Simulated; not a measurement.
# C2H6S2Sn: a spread of methods and bases, part 2 of 2

Gaussian basis; the settings change from run to run. Earlier steps stand in the parts before.

## Step 9: RPA/x2c-TZVPPall

Contents of in.yaml:

```yaml
crystal:
  periodic: [false, false, false]
  atoms:
    - {symbol: C, position_ang: [-1.124850, -1.124421, 0.487075]}
    - {symbol: S, position_ang: [0.415681, -2.008443, 0.864061]}
    - {symbol: Sn, position_ang: [2.063918, -1.515120, -0.855522]}
    - {symbol: S, position_ang: [1.372443, 0.694889, -1.600305]}
    - {symbol: C, position_ang: [0.538885, 1.552704, -0.234223]}
    - {symbol: H, position_ang: [-1.110342, -0.715087, -0.521868]}
    - {symbol: H, position_ang: [-1.288449, -0.321831, 1.205164]}
    - {symbol: H, position_ang: [-1.937874, -1.845646, 0.568407]}
    - {symbol: H, position_ang: [0.980858, 2.546201, -0.160668]}
    - {symbol: H, position_ang: [-0.526085, 1.651778, -0.440596]}
    - {symbol: H, position_ang: [0.681312, 1.027877, 0.709174]}
basis:
  gaussian: {orbitals: x2c-TZVPPall}
hamiltonian: {xc: {name: PBE0}}
correlation: {method: rpa}
```

Launch:

```console
$ dft run in.yaml --threads 2 --pin off --events-out ev --progress --plain --max-ram 32768MiB --backend cuda --devices 0, --max-vram 18GiB
```

What it wrote:

```text
Functional definition: PBE0
  name "PBE0"
  cite "Adamo & Barone, J. Chem. Phys. 110, 6158 (1999) doi:10.1063/1.478522"
  cite "Perdew, Burke & Ernzerhof, Phys. Rev. Lett. 77, 3865 (1996) doi:10.1103/PhysRevLett.77.3865"
  parent pbe
  parameter a = 0.25
  parameter kappa = 0.804
  parameter beta = 0.06672455060314922
  exchange = (1 - a)*pbe_x(kappa = kappa, mu = beta*pi^2/3) + a*exact_x
  correlation = pbe_c(beta = beta)
1928 factors; integrals over basis functions are off by at most 1.1e-3 eV
mean field evaluation 1: about -191953.0109 eV, gradient 6.0e1 eV
mean field evaluation 2: about -191953.1587 eV, gradient 6.0e1 eV
mean field evaluation 4: about -191961.3227 eV, gradient 1.5e1 eV
mean field evaluation 8: about -191961.9243 eV, gradient 1.6e0 eV
mean field evaluation 16: about -191961.9297 eV, gradient 6.3e-4 eV
mean field -191961.92965673 eV, -7054.4707984155 hartree, gradient 1.9e-6 eV, S^2 0.000000; 0 other end points of the search recorded, 0 dependent functions left out
30 core orbitals not correlated: weight in the atoms' cores, before any rotation towards them, 1.000 or more for the frozen orbitals, at most 0.000 for the correlated occupied ones
reference -191852.69586411 eV, -7050.4565305783 hartree; 20, 20 occupied and 240, 240 virtual orbitals, 1928 factors
Total energy: -191893.37807034 eV, -7051.9515740818 hartree
Relativity: scalar
```

Run time: 16 s. Hardware: 1 × H100 (card shared with other runs) with 2 threads of AMD EPYC 7R13, shared host; peak host memory 1.3 GiB.

## Step 10: r2SCAN50/def2-TZVP

This run has atoms shaken by 0.15 Å, D4 dispersion.

Contents of in.yaml:

```yaml
crystal:
  periodic: [false, false, false]
  atoms:
    - {symbol: C, position_ang: [-1.048645, -1.089870, 0.678432]}
    - {symbol: S, position_ang: [0.296683, -2.010538, 0.966857]}
    - {symbol: Sn, position_ang: [2.307742, -1.545460, -1.139613]}
    - {symbol: S, position_ang: [1.606759, 0.596001, -1.493704]}
    - {symbol: C, position_ang: [0.687870, 1.488617, -0.075540]}
    - {symbol: H, position_ang: [-1.166674, -0.490865, -0.743733]}
    - {symbol: H, position_ang: [-1.229591, -0.183578, 1.588484]}
    - {symbol: H, position_ang: [-1.967181, -1.858842, 0.511564]}
    - {symbol: H, position_ang: [0.806769, 2.507577, -0.447235]}
    - {symbol: H, position_ang: [-0.538302, 1.623756, -0.609552]}
    - {symbol: H, position_ang: [0.967562, 0.992469, 0.490069]}
basis:
  gaussian: {orbitals: def2-TZVP}
hamiltonian: {xc: {name: r2SCAN50}, dispersion: d4}
output: {forces: true}
```

Launch:

```console
$ dft run in.yaml --threads 2 --pin off --events-out ev --progress --plain --max-ram 32768MiB --backend cpu
```

What it wrote:

```text
Functional definition: r2SCAN50
  name "r2SCAN50"
  cite "Bursch, Neugebauer, Ehlert & Grimme, J. Chem. Phys. 156, 134105 (2022) doi:10.1063/5.0086040"
  cite "Furness, Kaplan, Ning, Perdew & Sun, J. Phys. Chem. Lett. 11, 8208 (2020) doi:10.1021/acs.jpclett.0c02405"
  cite "Furness, Kaplan, Ning, Perdew & Sun, J. Phys. Chem. Lett. 11, 9248 (2020) doi:10.1021/acs.jpclett.0c03077"
  parent r2scan
  parameter a = 0.5
  parameter k0 = 0.174
  parameter k1 = 0.065
  parameter a1 = 4.9479
  exchange = (1 - a)*r2scan_x(k0 = k0, k1 = k1, a1 = a1) + a*exact_x
  correlation = r2scan_c
1778 factors; their error is unknown
mean field evaluation 1: about -29659.6637 eV, gradient 4.7e1 eV
mean field evaluation 2: about -29651.1682 eV, gradient 6.9e1 eV
mean field evaluation 4: about -29665.9011 eV, gradient 3.5e0 eV
mean field evaluation 8: about -29665.9383 eV, gradient 1.5e-1 eV
mean field evaluation 16: about -29666.1991 eV, gradient 1.2e-3 eV
mean field -29666.19910394 eV, -1090.2127085979 hartree, gradient 8.4e-5 eV, S^2 0.000000; 0 other end points of the search recorded, 0 dependent functions left out
the calculation of the forces begins
reference -29666.19911220 eV, -1090.2127089014 hartree; 36, 36 occupied and 186, 186 virtual orbitals, 1778 factors
Total energy: -29666.32981349 eV, -1090.2175120850 hartree
Atom 0 at    -1.048645    -1.089870     0.678432 Å, force    -5.392855     3.118998    -2.624756 eV/Å
Atom 1 at     0.296683    -2.010538     0.966857 Å, force     4.219598    -1.380955    -0.776678 eV/Å
Atom 2 at     2.307742    -1.545460    -1.139613 Å, force    -1.368065    -1.180380     1.805991 eV/Å
Atom 3 at     1.606759     0.596001    -1.493704 Å, force    -0.584702     1.712968    -0.298228 eV/Å
Atom 4 at     0.687870     1.488617    -0.075540 Å, force   -11.529026    14.683902   -23.351146 eV/Å
Atom 5 at    -1.166674    -0.490865    -0.743733 Å, force     0.501990    -1.454873     4.373125 eV/Å
Atom 6 at    -1.229591    -0.183578     1.588484 Å, force     0.126205    -2.769800    -3.339696 eV/Å
Atom 7 at    -1.967181    -1.858842     0.511564 Å, force     1.931890     2.437242     0.997846 eV/Å
Atom 8 at     0.806769     2.507577    -0.447235 Å, force     1.612959    -0.152983     1.942743 eV/Å
Atom 9 at    -0.538302     1.623756    -0.609552 Å, force     3.475098    -1.774124     2.791518 eV/Å
Atom 10 at     0.967562     0.992469     0.490069 Å, force     7.006908   -13.239996    18.479281 eV/Å
Dipole moment:     0.291008     0.342540    -0.354274 e Å
```

Run time: 17 s. Hardware: 2 threads of AMD EPYC 7R13, shared host; peak memory 0.79 GiB.

Largest force 29.897 eV/Å, dipole 2.75 D.

## Step 11: All runs side by side

```csv
level,charge,multiplicity,geometry,functions,energy (eV),time
wB97/x2c-TZVPPall,0,3,relaxed,290,-191993.627,21 s
wB97/x2c-TZVPPall,-1,2,relaxed,290,-191993.272,13 s
wB97/ANO-RCC-VTZP,0,1,relaxed,280,-191993.372,22 s
r2SCAN0/def2-TZVPD,0,1,shaken,276,-29673.646,7.1 s
r2SCAN0/def2-SVP,0,1,relaxed,120,-29665.458,6 s
r2SCAN0/def2-mTZVP,1,2,relaxed,136,-29666.502,25 s
RPA/def2-SVP,0,1,scaled,120,-29615.637,27 s
RPA/x2c-TZVPPall,0,1,relaxed,290,-191893.378,16 s
r2SCAN50/def2-TZVP,0,1,shaken,222,-29666.330,17 s
```

## Step 12: Outcome

The summary covers parts 1 to 2.

| quantity | value |
| --- | --- |
| runs | 9 |
| quickest | r2SCAN0/def2-SVP, 6 s |
| slowest | RPA/def2-SVP, 27 s |
| spread of total energies, same state and geometry | 162327.9 eV |

**Reading.** Run time spans a factor of 4, from r2SCAN0/def2-SVP to RPA/def2-SVP. The jobs differ in tasks and options as well as level. Total energies at one charge and spin differ by 162328 eV between levels, so only differences within one level mean anything. Some of these runs are scalar-relativistic and others not, which shifts the totals of all-electron atoms past neon by eV; core potentials, where a basis has them, take the core out of the total altogether. At the PBE0-D4/def2-TZVP geometry and in the same state, runs without warnings or point charges leave forces up to 0.29 eV/Å (wB97/ANO-RCC-VTZP), against 29.9 eV/Å where the atoms were moved.
